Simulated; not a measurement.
# Al3Ga: sliding across a plane

This session takes Al3Ga and sets out to slide the crystal rigidly across a (1 1 0) plane.

Program: an electronic-structure code. Level of theory: DFT PBEsol, scalar-relativistic, plane waves, PAW. These are calculated values, not measurements.

2 further runs of the same task are left out: 2 set aside as unsound or not needed.

## Step 1: The system as given

The structure is cubic, space group Pm-3m (No. 221). The conventional cell has a = 4.032 Å, b = 4.032 Å, c = 4.032 Å, α = 90.00°, β = 90.00°, γ = 90.00°. Al (site symmetry 4/mmm) is surrounded by 4 Ga at 2.85 Å and 8 Al at 2.85 Å. Around Al (site symmetry 4/mmm) lie 8 Al at 2.85 Å and 4 Ga at 2.85 Å. Ga (site symmetry m-3m) has 12 Al at 2.85 Å as nearest neighbours.

Coordinates:

```xyz
16
Lattice="0.0000 0.0000 -4.0319 -4.0319 4.0319 0.0000 8.0638 8.0638 0.0000" Properties=species:S:1:pos:R:3 pbc="T T T"
Al    2.0159    2.0159    0.0000
Al    2.0159    6.0478    0.0000
Al    6.0478    6.0478    0.0000
Al   -2.0159    2.0159    0.0000
Al    0.0000    6.0478   -2.0159
Al    4.0319    6.0478   -2.0159
Al    4.0319   10.0797   -2.0159
Al    0.0000    2.0159   -2.0159
Al   -2.0159    4.0319   -2.0159
Al    2.0159    4.0319   -2.0159
Al    2.0159    8.0638   -2.0159
Al    6.0478    8.0638   -2.0159
Ga   -4.0319    4.0319   -4.0319
Ga    0.0000    4.0319   -4.0319
Ga    4.0319    4.0319   -4.0319
Ga    4.0319    8.0638   -4.0319
```

It goes back to an entry of the Materials Project, which need not be the stable form.

It is built from the cell relaxed beforehand with the same method (16.39 Å³/atom).

## Step 2: The reference: the undisturbed cell on the scan's mesh

File input.yaml:

```yaml
crystal:
  lattice:
    - [0.0, 0.0, -4.0318830042]
    - [-4.0318830042, 4.0318830042, 0.0]
    - [8.0637660085, 8.0637660085, 0.0]
  atoms:
    - { symbol: Al, position: [0.0, 0.0, 0.25] }
    - { symbol: Al, position: [0.0, 0.5, 0.5] }
    - { symbol: Al, position: [0.0, 0.0, 0.75] }
    - { symbol: Al, position: [0.0, 0.5, 0.0] }
    - { symbol: Al, position: [0.5, 0.75, 0.375] }
    - { symbol: Al, position: [0.5, 0.25, 0.625] }
    - { symbol: Al, position: [0.5, 0.75, 0.875] }
    - { symbol: Al, position: [0.5, 0.25, 0.125] }
    - { symbol: Al, position: [0.5, 0.75, 0.125] }
    - { symbol: Al, position: [0.5, 0.25, 0.375] }
    - { symbol: Al, position: [0.5, 0.75, 0.625] }
    - { symbol: Al, position: [0.5, 0.25, 0.875] }
    - { symbol: Ga, position: [1.0, 1.0, 0.0] }
    - { symbol: Ga, position: [1.0, 0.5, 0.25] }
    - { symbol: Ga, position: [1.0, 0.0, 0.5] }
    - { symbol: Ga, position: [1.0, 0.5, 0.75] }
basis:
  ecutwfc: 420
kpoints:
  mp_grid: { grid: [12, 8, 4] }
hamiltonian:
  xc: pbesol
scf:
  occupations: { method: gaussian, width: 0.15 }
output:
  forces: true
  stress: true
  eigenvalues: true
```

Command:

```bash
> dft run input.yaml --threads 2 --pin off --max-ram 5120MiB --backend cpu --events-out ev --progress --plain --runs-dir out
```

The log of the run:

```text
Warning: RAYON_NUM_THREADS=2 ignored (pool sized by the plan → 2); use --threads N
Engine: dft, x86_64-unknown-linux-gnu
Pseudopotentials: kind: paw
Pseudopotential: Al, paw, valence charge 3, recommended cutoff 420 eV (normal), Al.paw
Pseudopotential: Ga, paw, valence charge 13, recommended cutoff 420 eV (normal), Ga.paw
Functional definition: PBEsol
  exchange = pbesol_x
  correlation = pbesol_c
Crystal: 16 atoms, lattice volume = 262.170 Å³
Basis set: ecut = 420 eV, 5141 PW (Γ), exchange–correlation on 54×80×160 points (8 copies of the dense FFT grid, shifted against one another)
Bands: 60, of which v1, the nominal top of the filled ones, is band 44 counted from 1 (43 counted from 0)
Symmetry: 32 space group operations
Space group: Pm-3m (ITA 221), of the structure as read, at distance tolerance 6.4e-5 Å
k-points: 105 of 384
Non-local potential: Al, projectors of the file, l = 0: 2, l = 1: 2, l = 2: 1
Non-local potential: Ga, projectors of the file, l = 0: 2, l = 1: 2, l = 2: 3, l = 3: 1
PAW form: soft (Blöchl's): semilocal exchange-correlation on the pseudo side does not see the compensation charge
PAW frozen core: Al, regenerated for the run's functional, and the local potential with it (the file was generated under x = pbe(κ = 0.804, μ = 0.2195149727645171), c = pbe(β = 0.06672455060314922))
PAW frozen core: Ga, regenerated for the run's functional, and the local potential with it (the file was generated under x = pbe(κ = 0.804, μ = 0.2195149727645171), c = pbe(β = 0.06672455060314922))
PAW one-centre angular grid: Al, 110 points (default); XC on 64 Gauss nodes
PAW one-centre angular grid: Ga, 590 points (default); XC on 64 Gauss nodes
Initial density: superposition of atomic densities (neutral atoms: chi_scale 0, normalization atom), corrected by the library's trained network
Initial wavefunctions: pseudopotential atomic-orbital guess
Functional: x = pbesol(κ = 0.804, μ = 0.12345679012345678), c = pbesol(β = 0.046)
SCF iter   1: F=—  HF=-21267.165907 eV  |F-HF|=—  |Δ(HF+E_count)|=         —  Δρ=1.32e-3  dr2=7.33e-3  ethr=1.77e-3  ⟨swp⟩=6.5  Hψ=25759  notcnv=0  defer=13
preconditioner: auto → Kerker (q_TF=auto, 2.274 Å⁻¹)  [metal: Δε(μ)=0.010 eV  Ē_g=11.672 eV  σ=0.150 eV  W_gap=0.04  n_scr=62 (ndim 8)  ℏωp=21.5 eV  f_vac=0.000  D(μ)=5.11/eV (n_scr^D=22)]
SCF iter   2: F=—  HF=-21267.159773 eV  |F-HF|=—  |Δ(HF+E_count)|=   6.13e-3  Δρ=9.70e-4  dr2=1.81e-3  ethr=8.33e-6  ⟨swp⟩=2.2  Hψ=10713  notcnv=0  defer=15
SCF iter   3: F=—  HF=-21267.159173 eV  |F-HF|=—  |Δ(HF+E_count)|=   6.00e-4  Δρ=3.96e-4  dr2=7.15e-4  ethr=2.06e-6  ⟨swp⟩=2.0  Hψ=7634  notcnv=0  defer=15
SCF iter   4: F=—  HF=-21267.159032 eV  |F-HF|=—  |Δ(HF+E_count)|=   1.41e-4  Δρ=1.56e-4  dr2=7.35e-5  ethr=8.13e-7  ⟨swp⟩=2.0  Hψ=7575  notcnv=0  defer=15
SCF iter   5: F=—  HF=-21267.159111 eV  |F-HF|=—  |Δ(HF+E_count)|=   7.91e-5  Δρ=3.24e-5  dr2=2.05e-6  ethr=8.36e-8  ⟨swp⟩=2.0  Hψ=10123  notcnv=0  defer=15
SCF iter   6: F=-21267.159110 eV  HF=-21267.159110 eV  |F-HF|=2.72e-8  |Δ(HF+E_count)|=   5.55e-7  Δρ=5.30e-6  dr2=5.39e-8  ethr=1.14e-10  ⟨swp⟩=8.0  Hψ=28652  notcnv=0
SCF 1 converged in 6 iterations: F = -21267.159110 eV  dr2 = 5.39e-8
SCF converged after 6 iterations
Free energy (F): -21267.159110 eV
Harris-Foulkes:  -21267.159110 eV  (|F-HF|=2.72e-8)
Internal energy: -21267.101795 eV  (E = F + TS)
E sigma→0 (E₀):  -21267.130453 eV
Entropy (-TS):   -0.057315 eV (-3.582 meV/atom)
Fermi energy:    8.922939 eV
--- Per-component energies (eV) ---
  E_band       = -31.243219
  E_kinetic    = 738.887022
  E_local      = -8997.435214  (includes V_loc(G=0)·N_el)
  E_nonlocal   = 1821.566701
  E_hartree    = 4332.762611
  E_xc         = -750.938170
  E_vxc        = -587.162400  (∫ρ·V_xc dr)
  E_paw        = -13245.056630  (= ΣΔE_a)
  E_vpaw       = -1672.620490  (= ΣTr[D̂ρ^β])
  E_aug_tail   = -0.000480  (compensation charges beyond the density's cutoff)
  E_ewald      = -5170.569216
  E_core_change = 3.681580  (= ΣΔE_core)
  E_smearing   = -0.057315  (= −TS)
  E_closure    = -0.000000  (closes the sum)
  Σ components = -21267.159110   (vs F -21267.159110, Δ=0.00e0)
--- Forces (eV/Å), atoms counted from 1 ---
  atom   1  Al    -0.00000000     0.00000000    -0.00000000
  atom   2  Al     0.00000000     0.00000000     0.00000000
  atom   3  Al    -0.00000000     0.00000000    -0.00000000
  atom   4  Al     0.00000000     0.00000000     0.00000000
  atom   5  Al     0.00000000    -0.00000000     0.00000000
  atom   6  Al     0.00000000     0.00000000     0.00000000
  atom   7  Al     0.00000000    -0.00000000     0.00000000
  atom   8  Al     0.00000000     0.00000000     0.00000000
  atom   9  Al     0.00000000     0.00000000     0.00000000
  atom  10  Al     0.00000000     0.00000000     0.00000000
  atom  11  Al    -0.00000000     0.00000000     0.00000000
  atom  12  Al    -0.00000000     0.00000000    -0.00000000
  atom  13  Ga     0.00000000     0.00000000     0.00000000
  atom  14  Ga     0.00000000    -0.00000000     0.00000000
  atom  15  Ga     0.00000000     0.00000000     0.00000000
  atom  16  Ga     0.00000000    -0.00000000     0.00000000
  max |Σ_I F_I| component: 2.64e-26 eV/Å
--- Stress (GPa, compression-positive) ---
       -0.386682       0.000001       0.000000
        0.000001      -0.386682      -0.000000
       -0.000000       0.000000       0.736652
  P = ⅓ Tr σ = -0.0122 GPa (-0.122 kbar)
--- Band table (eV; the first three rows and the last of 105) ---
  k-point 0: bands = ["-6.0118", "-6.0002", "-6.0001", "-5.9920", "-5.9920", "-5.9895", "-5.9895", "-5.9854", "-5.9854", "-5.9829", "-5.9807", "-5.9807", "-5.9802", "-5.9802", "-5.9761", "-5.9761", "-5.9751", "-5.9751", "-5.9751", "-5.9500", "-2.5967", "-1.4567", "-1.4567", "1.3463", "2.1580", "2.1580", "2.3569", "2.9444", "2.9444", "3.2990", "3.2990", "5.8978", "5.8978", "5.8978", "6.3216", "7.0104", "7.0104", "7.5813", "7.5813", "7.6979", "7.6993", "8.3088", "8.3088", "9.9206", "10.1201", "10.6226", "10.6226", "11.1856", "11.1856", "11.1876", "11.5919", "11.5919", "11.6254", "11.6254", "11.8716", "11.9133", "11.9133", "12.2005", "12.2005", "12.4873"]
  k-point 1: bands = ["-6.0100", "-5.9994", "-5.9984", "-5.9982", "-5.9943", "-5.9875", "-5.9855", "-5.9851", "-5.9850", "-5.9839", "-5.9834", "-5.9826", "-5.9822", "-5.9786", "-5.9782", "-5.9761", "-5.9755", "-5.9755", "-5.9664", "-5.9521", "-2.5253", "-1.9545", "-0.8210", "0.7950", "1.9714", "2.2305", "2.4713", "2.8047", "3.2962", "3.5539", "3.9212", "5.1460", "5.4298", "5.9678", "6.0208", "6.5254", "6.9474", "7.6298", "7.8020", "8.0281", "8.2933", "8.9228", "9.2447", "9.2683", "10.1088", "10.3953", "10.5114", "10.6830", "10.6850", "10.8016", "11.1860", "11.5112", "11.5798", "11.6564", "11.8276", "12.0533", "12.1508", "12.1917", "12.7365", "12.8634"]
  k-point 2: bands = ["-6.0051", "-6.0051", "-5.9973", "-5.9973", "-5.9933", "-5.9933", "-5.9850", "-5.9850", "-5.9841", "-5.9841", "-5.9839", "-5.9839", "-5.9790", "-5.9790", "-5.9768", "-5.9768", "-5.9766", "-5.9766", "-5.9579", "-5.9579", "-2.3111", "-2.3111", "-0.0567", "-0.0567", "2.1393", "2.1393", "2.4469", "2.4469", "4.2937", "4.2937", "4.5839", "4.5839", "4.6528", "4.6528", "6.1773", "6.1773", "7.4000", "7.4000", "8.3794", "8.3794", "9.0397", "9.0397", "9.4473", "9.4473", "9.6633", "9.6633", "10.3226", "10.3226", "10.8727", "10.8727", "11.0423", "11.0424", "11.7558", "11.7558", "11.8473", "11.8473", "12.6048", "12.6048", "12.7658", "12.7658"]
  k-point 104: bands = ["-6.0076", "-6.0076", "-6.0076", "-6.0076", "-5.9889", "-5.9889", "-5.9889", "-5.9889", "-5.9868", "-5.9868", "-5.9868", "-5.9868", "-5.9791", "-5.9791", "-5.9791", "-5.9791", "-5.9538", "-5.9538", "-5.9538", "-5.9538", "0.8247", "0.8247", "0.8247", "0.8247", "1.4016", "1.4016", "1.4016", "1.4016", "3.2400", "3.2400", "3.2400", "3.2400", "3.6592", "3.6592", "3.6592", "3.6592", "7.6545", "7.6545", "7.6545", "7.6545", "8.0096", "8.0096", "8.0096", "8.0096", "9.9956", "9.9956", "9.9956", "9.9956", "10.1221", "10.1221", "10.1221", "10.1221", "12.2675", "12.2675", "12.2675", "12.2675", "12.4744", "12.4744", "12.4744", "12.4744"]
```

Run time: 65 s. Hardware: 2 threads of AMD EPYC 7R43 (Zen 3), shared host; peak memory 1.3 GiB.

The cell is repeated 4 times, 16 atoms in all. The reference gives a free energy of -21267.1591 eV, pressure -0.01 GPa, largest force 0.000 eV/Å and gap on the mesh none (metal).

## Step 3: The scan: sliding across a plane

The cut lies on the cell's a–b face, a (1 1 0) plane of area 22.99 Å², between layers 1.43 Å apart (Al, Ga below, Al above); the cell is 11.4 Å thick. Vector c is tilted by f times 1·a + 0·b (length 4.032 Å) with the atoms' Cartesian places fixed: one unrelaxed fault per cell.

## Step 4: f = 0.200

File input.yaml:

```yaml
crystal:
  lattice:
    - [0.0, 0.0, -4.0318830042]
    - [-4.0318830042, 4.0318830042, 0.0]
    - [8.0637660085, 8.0637660085, -0.8063766008]
  atoms:
    - { symbol: Al, position: [-0.0375, 0.0, 0.1875] }
    - { symbol: Al, position: [-0.0875, 0.5, 0.4375] }
    - { symbol: Al, position: [-0.1375, 0.0, 0.6875] }
    - { symbol: Al, position: [-0.1875, 0.5, 0.9375] }
    - { symbol: Al, position: [0.4375, 0.75, 0.3125] }
    - { symbol: Al, position: [0.3875, 0.25, 0.5625] }
    - { symbol: Al, position: [0.3375, 0.75, 0.8125] }
    - { symbol: Al, position: [0.4875, 0.25, 0.0625] }
    - { symbol: Al, position: [0.4875, 0.75, 0.0625] }
    - { symbol: Al, position: [0.4375, 0.25, 0.3125] }
    - { symbol: Al, position: [0.3875, 0.75, 0.5625] }
    - { symbol: Al, position: [0.3375, 0.25, 0.8125] }
    - { symbol: Ga, position: [0.8125, 1.0, 0.9375] }
    - { symbol: Ga, position: [0.9625, 0.5, 0.1875] }
    - { symbol: Ga, position: [0.9125, 0.0, 0.4375] }
    - { symbol: Ga, position: [0.8625, 0.5, 0.6875] }
basis:
  ecutwfc: 420
kpoints:
  mp_grid: { grid: [12, 8, 4] }
hamiltonian:
  xc: pbesol
scf:
  occupations: { method: gaussian, width: 0.15 }
output:
  forces: true
  stress: true
  eigenvalues: true
```

Command:

```bash
> dft run input.yaml --threads 2 --pin off --max-ram 5120MiB --backend cpu --events-out ev --progress --plain --runs-dir out
```

The log of the run:

```text
Warning: RAYON_NUM_THREADS=2 ignored (pool sized by the plan → 2); use --threads N
[... 7 set-up lines as earlier in the session ...]
Crystal: 16 atoms, lattice volume = 262.170 Å³
Basis set: ecut = 420 eV, 5159 PW (Γ), exchange–correlation on 54×80×160 points (8 copies of the dense FFT grid, shifted against one another)
Bands: 60, of which v1, the nominal top of the filled ones, is band 44 counted from 1 (43 counted from 0)
Symmetry: 2 space group operations
Space group: Pm (ITA 6), of the structure as read, at distance tolerance 6.4e-5 Å
k-points: 130 of 384 (time reversal used)
[... 10 set-up lines as earlier in the session ...]
SCF iter   1: F=—  HF=-21265.687180 eV  |F-HF|=—  |Δ(HF+E_count)|=         —  Δρ=1.51e-3  dr2=1.22e-2  ethr=1.77e-3  ⟨swp⟩=6.7  Hψ=32840  notcnv=0  defer=15
preconditioner: auto → Kerker (q_TF=auto, 2.274 Å⁻¹)  [metal: Δε(μ)=0.011 eV  Ē_g=11.691 eV  σ=0.150 eV  W_gap=0.04  n_scr=60 (ndim 8)  ℏωp=21.5 eV  f_vac=0.000  D(μ)=5.93/eV (n_scr^D=42)]
SCF iter   2: F=—  HF=-21265.679221 eV  |F-HF|=—  |Δ(HF+E_count)|=   7.96e-3  Δρ=1.18e-3  dr2=3.95e-3  ethr=1.38e-5  ⟨swp⟩=2.2  Hψ=14272  notcnv=0  defer=15
SCF iter   3: F=—  HF=-21265.678483 eV  |F-HF|=—  |Δ(HF+E_count)|=   7.38e-4  Δρ=4.75e-4  dr2=1.20e-3  ethr=4.49e-6  ⟨swp⟩=2.0  Hψ=9492  notcnv=0  defer=15
SCF iter   4: F=—  HF=-21265.678038 eV  |F-HF|=—  |Δ(HF+E_count)|=   4.45e-4  Δρ=1.98e-4  dr2=9.86e-5  ethr=1.37e-6  ⟨swp⟩=2.0  Hψ=12548  notcnv=0  defer=15
SCF iter   5: F=—  HF=-21265.678004 eV  |F-HF|=—  |Δ(HF+E_count)|=   3.44e-5  Δρ=6.06e-5  dr2=6.48e-6  ethr=1.12e-7  ⟨swp⟩=2.0  Hψ=12525  notcnv=0  defer=15
SCF iter   6: F=—  HF=-21265.678003 eV  |F-HF|=—  |Δ(HF+E_count)|=   1.09e-6  Δρ=2.19e-5  dr2=8.92e-7  ethr=7.36e-9  ⟨swp⟩=2.0  Hψ=12426  notcnv=0  defer=15
SCF iter   7: F=—  HF=-21265.678002 eV  |F-HF|=—  |Δ(HF+E_count)|=   1.04e-6  Δρ=7.21e-6  dr2=1.03e-7  ethr=1.01e-9  ⟨swp⟩=2.0  Hψ=12551  notcnv=0  defer=15
SCF iter   8: F=-21265.678002 eV  HF=-21265.678002 eV  |F-HF|=2.62e-9  |Δ(HF+E_count)|=   3.19e-8  Δρ=1.80e-6  dr2=3.98e-9  ethr=1.14e-10  ⟨swp⟩=10.1  Hψ=29696  notcnv=0
SCF 1 converged in 8 iterations: F = -21265.678002 eV  dr2 = 3.98e-9
SCF converged after 8 iterations
Free energy (F): -21265.678002 eV
Harris-Foulkes:  -21265.678002 eV  (|F-HF|=2.62e-9)
Internal energy: -21265.611267 eV  (E = F + TS)
E sigma→0 (E₀):  -21265.644634 eV
Entropy (-TS):   -0.066735 eV (-4.171 meV/atom)
Fermi energy:    8.908963 eV
--- Per-component energies (eV) ---
  E_band       = -36.094069
  E_kinetic    = 742.933948
  E_local      = -9026.429042  (includes V_loc(G=0)·N_el)
  E_nonlocal   = 1822.279571
  E_hartree    = 4342.453651
  E_xc         = -752.595751
  E_vxc        = -589.167449  (∫ρ·V_xc dr)
  E_paw        = -13244.315400  (= ΣΔE_a)
  E_vpaw       = -1670.622870  (= ΣTr[D̂ρ^β])
  E_aug_tail   = -0.000475  (compensation charges beyond the density's cutoff)
  E_ewald      = -5153.619349
  E_core_change = 3.681580  (= ΣΔE_core)
  E_smearing   = -0.066735  (= −TS)
  E_closure    = 0.000000  (closes the sum)
  Σ components = -21265.678002   (vs F -21265.678002, Δ=0.00e0)
--- Forces (eV/Å), atoms counted from 1 ---
  atom   1  Al    -0.06377249    -0.06377249    -0.13652874
  atom   2  Al     0.00044918     0.00044918    -0.00078825
  atom   3  Al    -0.00340385    -0.00340385     0.02069709
  atom   4  Al    -1.63415798    -1.63415798    -2.34621248
  atom   5  Al     0.00364555     0.01223343    -0.03687460
  atom   6  Al    -0.00838638     0.00337654    -0.00015587
  atom   7  Al     0.07127783     0.09012413     0.11114802
  atom   8  Al     1.58921109     1.35172316     2.17952324
  atom   9  Al     1.35172316     1.58921109     2.17952324
  atom  10  Al     0.01223343     0.00364555    -0.03687460
  atom  11  Al     0.00337654    -0.00838638    -0.00015587
  atom  12  Al     0.09012413     0.07127783     0.11114802
  atom  13  Ga    -1.34782368    -1.34782368    -1.98550698
  atom  14  Ga    -0.06170816    -0.06170816    -0.10213806
  atom  15  Ga     0.00444717     0.00444717     0.00912304
  atom  16  Ga    -0.00723437    -0.00723437     0.03406678
  max |Σ_I F_I| component: 6.01e-6 eV/Å
--- Stress (GPa, compression-positive) ---
        2.888367      -0.080170       1.815254
       -0.080170       2.888367       1.815254
        1.815254       1.815254       2.505983
  P = ⅓ Tr σ = 2.7609 GPa (27.609 kbar)
--- Band table (eV; the first three rows and the last of 130) ---
  k-point 0: bands = ["-6.2494", "-6.2072", "-6.1769", "-6.1739", "-6.1454", "-6.0220", "-6.0161", "-6.0089", "-6.0073", "-6.0049", "-6.0037", "-6.0028", "-5.9961", "-5.9937", "-5.9936", "-5.9906", "-5.9894", "-5.9860", "-5.9821", "-5.9685", "-2.6577", "-1.5623", "-1.4806", "1.2442", "2.0730", "2.0950", "2.2990", "2.8303", "2.9176", "3.1884", "3.2764", "5.7733", "5.7856", "5.9754", "6.2591", "6.6874", "6.8223", "7.5621", "7.6454", "7.7381", "7.8846", "8.2912", "8.3473", "9.8530", "10.1273", "10.2721", "10.6593", "10.7293", "11.0052", "11.1118", "11.4998", "11.5567", "11.7776", "11.8969", "11.9230", "12.1261", "12.2258", "12.2585", "12.3158", "12.4775"]
  k-point 1: bands = ["-6.2494", "-6.2072", "-6.1768", "-6.1739", "-6.1454", "-6.0220", "-6.0161", "-6.0093", "-6.0073", "-6.0050", "-6.0037", "-6.0029", "-5.9960", "-5.9936", "-5.9934", "-5.9902", "-5.9894", "-5.9860", "-5.9821", "-5.9688", "-2.5876", "-2.0160", "-0.8906", "0.7083", "1.9038", "2.1660", "2.4032", "2.7415", "3.1970", "3.4788", "3.8492", "5.0573", "5.3375", "5.7473", "6.0834", "6.6165", "6.9316", "7.4509", "7.7994", "8.0362", "8.2116", "8.8709", "9.1018", "9.4180", "9.9932", "10.2680", "10.5006", "10.7328", "10.7811", "10.8152", "11.2060", "11.2208", "11.4764", "11.6483", "11.8354", "11.9791", "12.1426", "12.3426", "12.7275", "12.9543"]
  k-point 2: bands = ["-6.2494", "-6.2072", "-6.1768", "-6.1739", "-6.1454", "-6.0220", "-6.0161", "-6.0096", "-6.0073", "-6.0050", "-6.0037", "-6.0030", "-5.9960", "-5.9936", "-5.9932", "-5.9897", "-5.9893", "-5.9859", "-5.9821", "-5.9692", "-2.4098", "-2.3346", "-0.1928", "-0.0719", "2.0348", "2.1095", "2.3441", "2.4239", "4.1466", "4.2776", "4.3326", "4.5093", "4.5692", "4.6383", "6.0711", "6.5316", "7.2457", "7.3307", "8.1736", "8.3764", "8.7898", "9.0476", "9.2109", "9.4398", "9.7415", "9.9347", "10.2159", "10.6848", "10.7495", "10.9623", "11.0084", "11.1228", "11.4716", "11.6842", "11.7159", "11.8180", "12.2424", "12.4685", "12.6032", "12.6267"]
  k-point 129: bands = ["-6.2569", "-6.2157", "-6.1747", "-6.1528", "-6.1492", "-6.0253", "-6.0253", "-6.0131", "-6.0125", "-6.0107", "-6.0018", "-6.0016", "-5.9999", "-5.9990", "-5.9930", "-5.9879", "-5.9824", "-5.9777", "-5.9655", "-5.9608", "0.2041", "0.5690", "0.8067", "0.8198", "1.3740", "1.3792", "1.4354", "1.7132", "2.8106", "2.9255", "3.1356", "3.1768", "3.7326", "3.7474", "4.0697", "4.1320", "7.0704", "7.0946", "7.3478", "7.3539", "8.2754", "8.2930", "8.4685", "8.5746", "9.3517", "9.5079", "9.9725", "9.9785", "10.1037", "10.1059", "10.4571", "10.4921", "11.8132", "11.8217", "12.1322", "12.1546", "12.5652", "12.5775", "12.9562", "12.9690"]
```

Wall time 2.2 min (2 threads of AMD EPYC 7R43 (Zen 3), shared host); peak memory 1.5 GiB.

(Continued in part 2 of 2.)
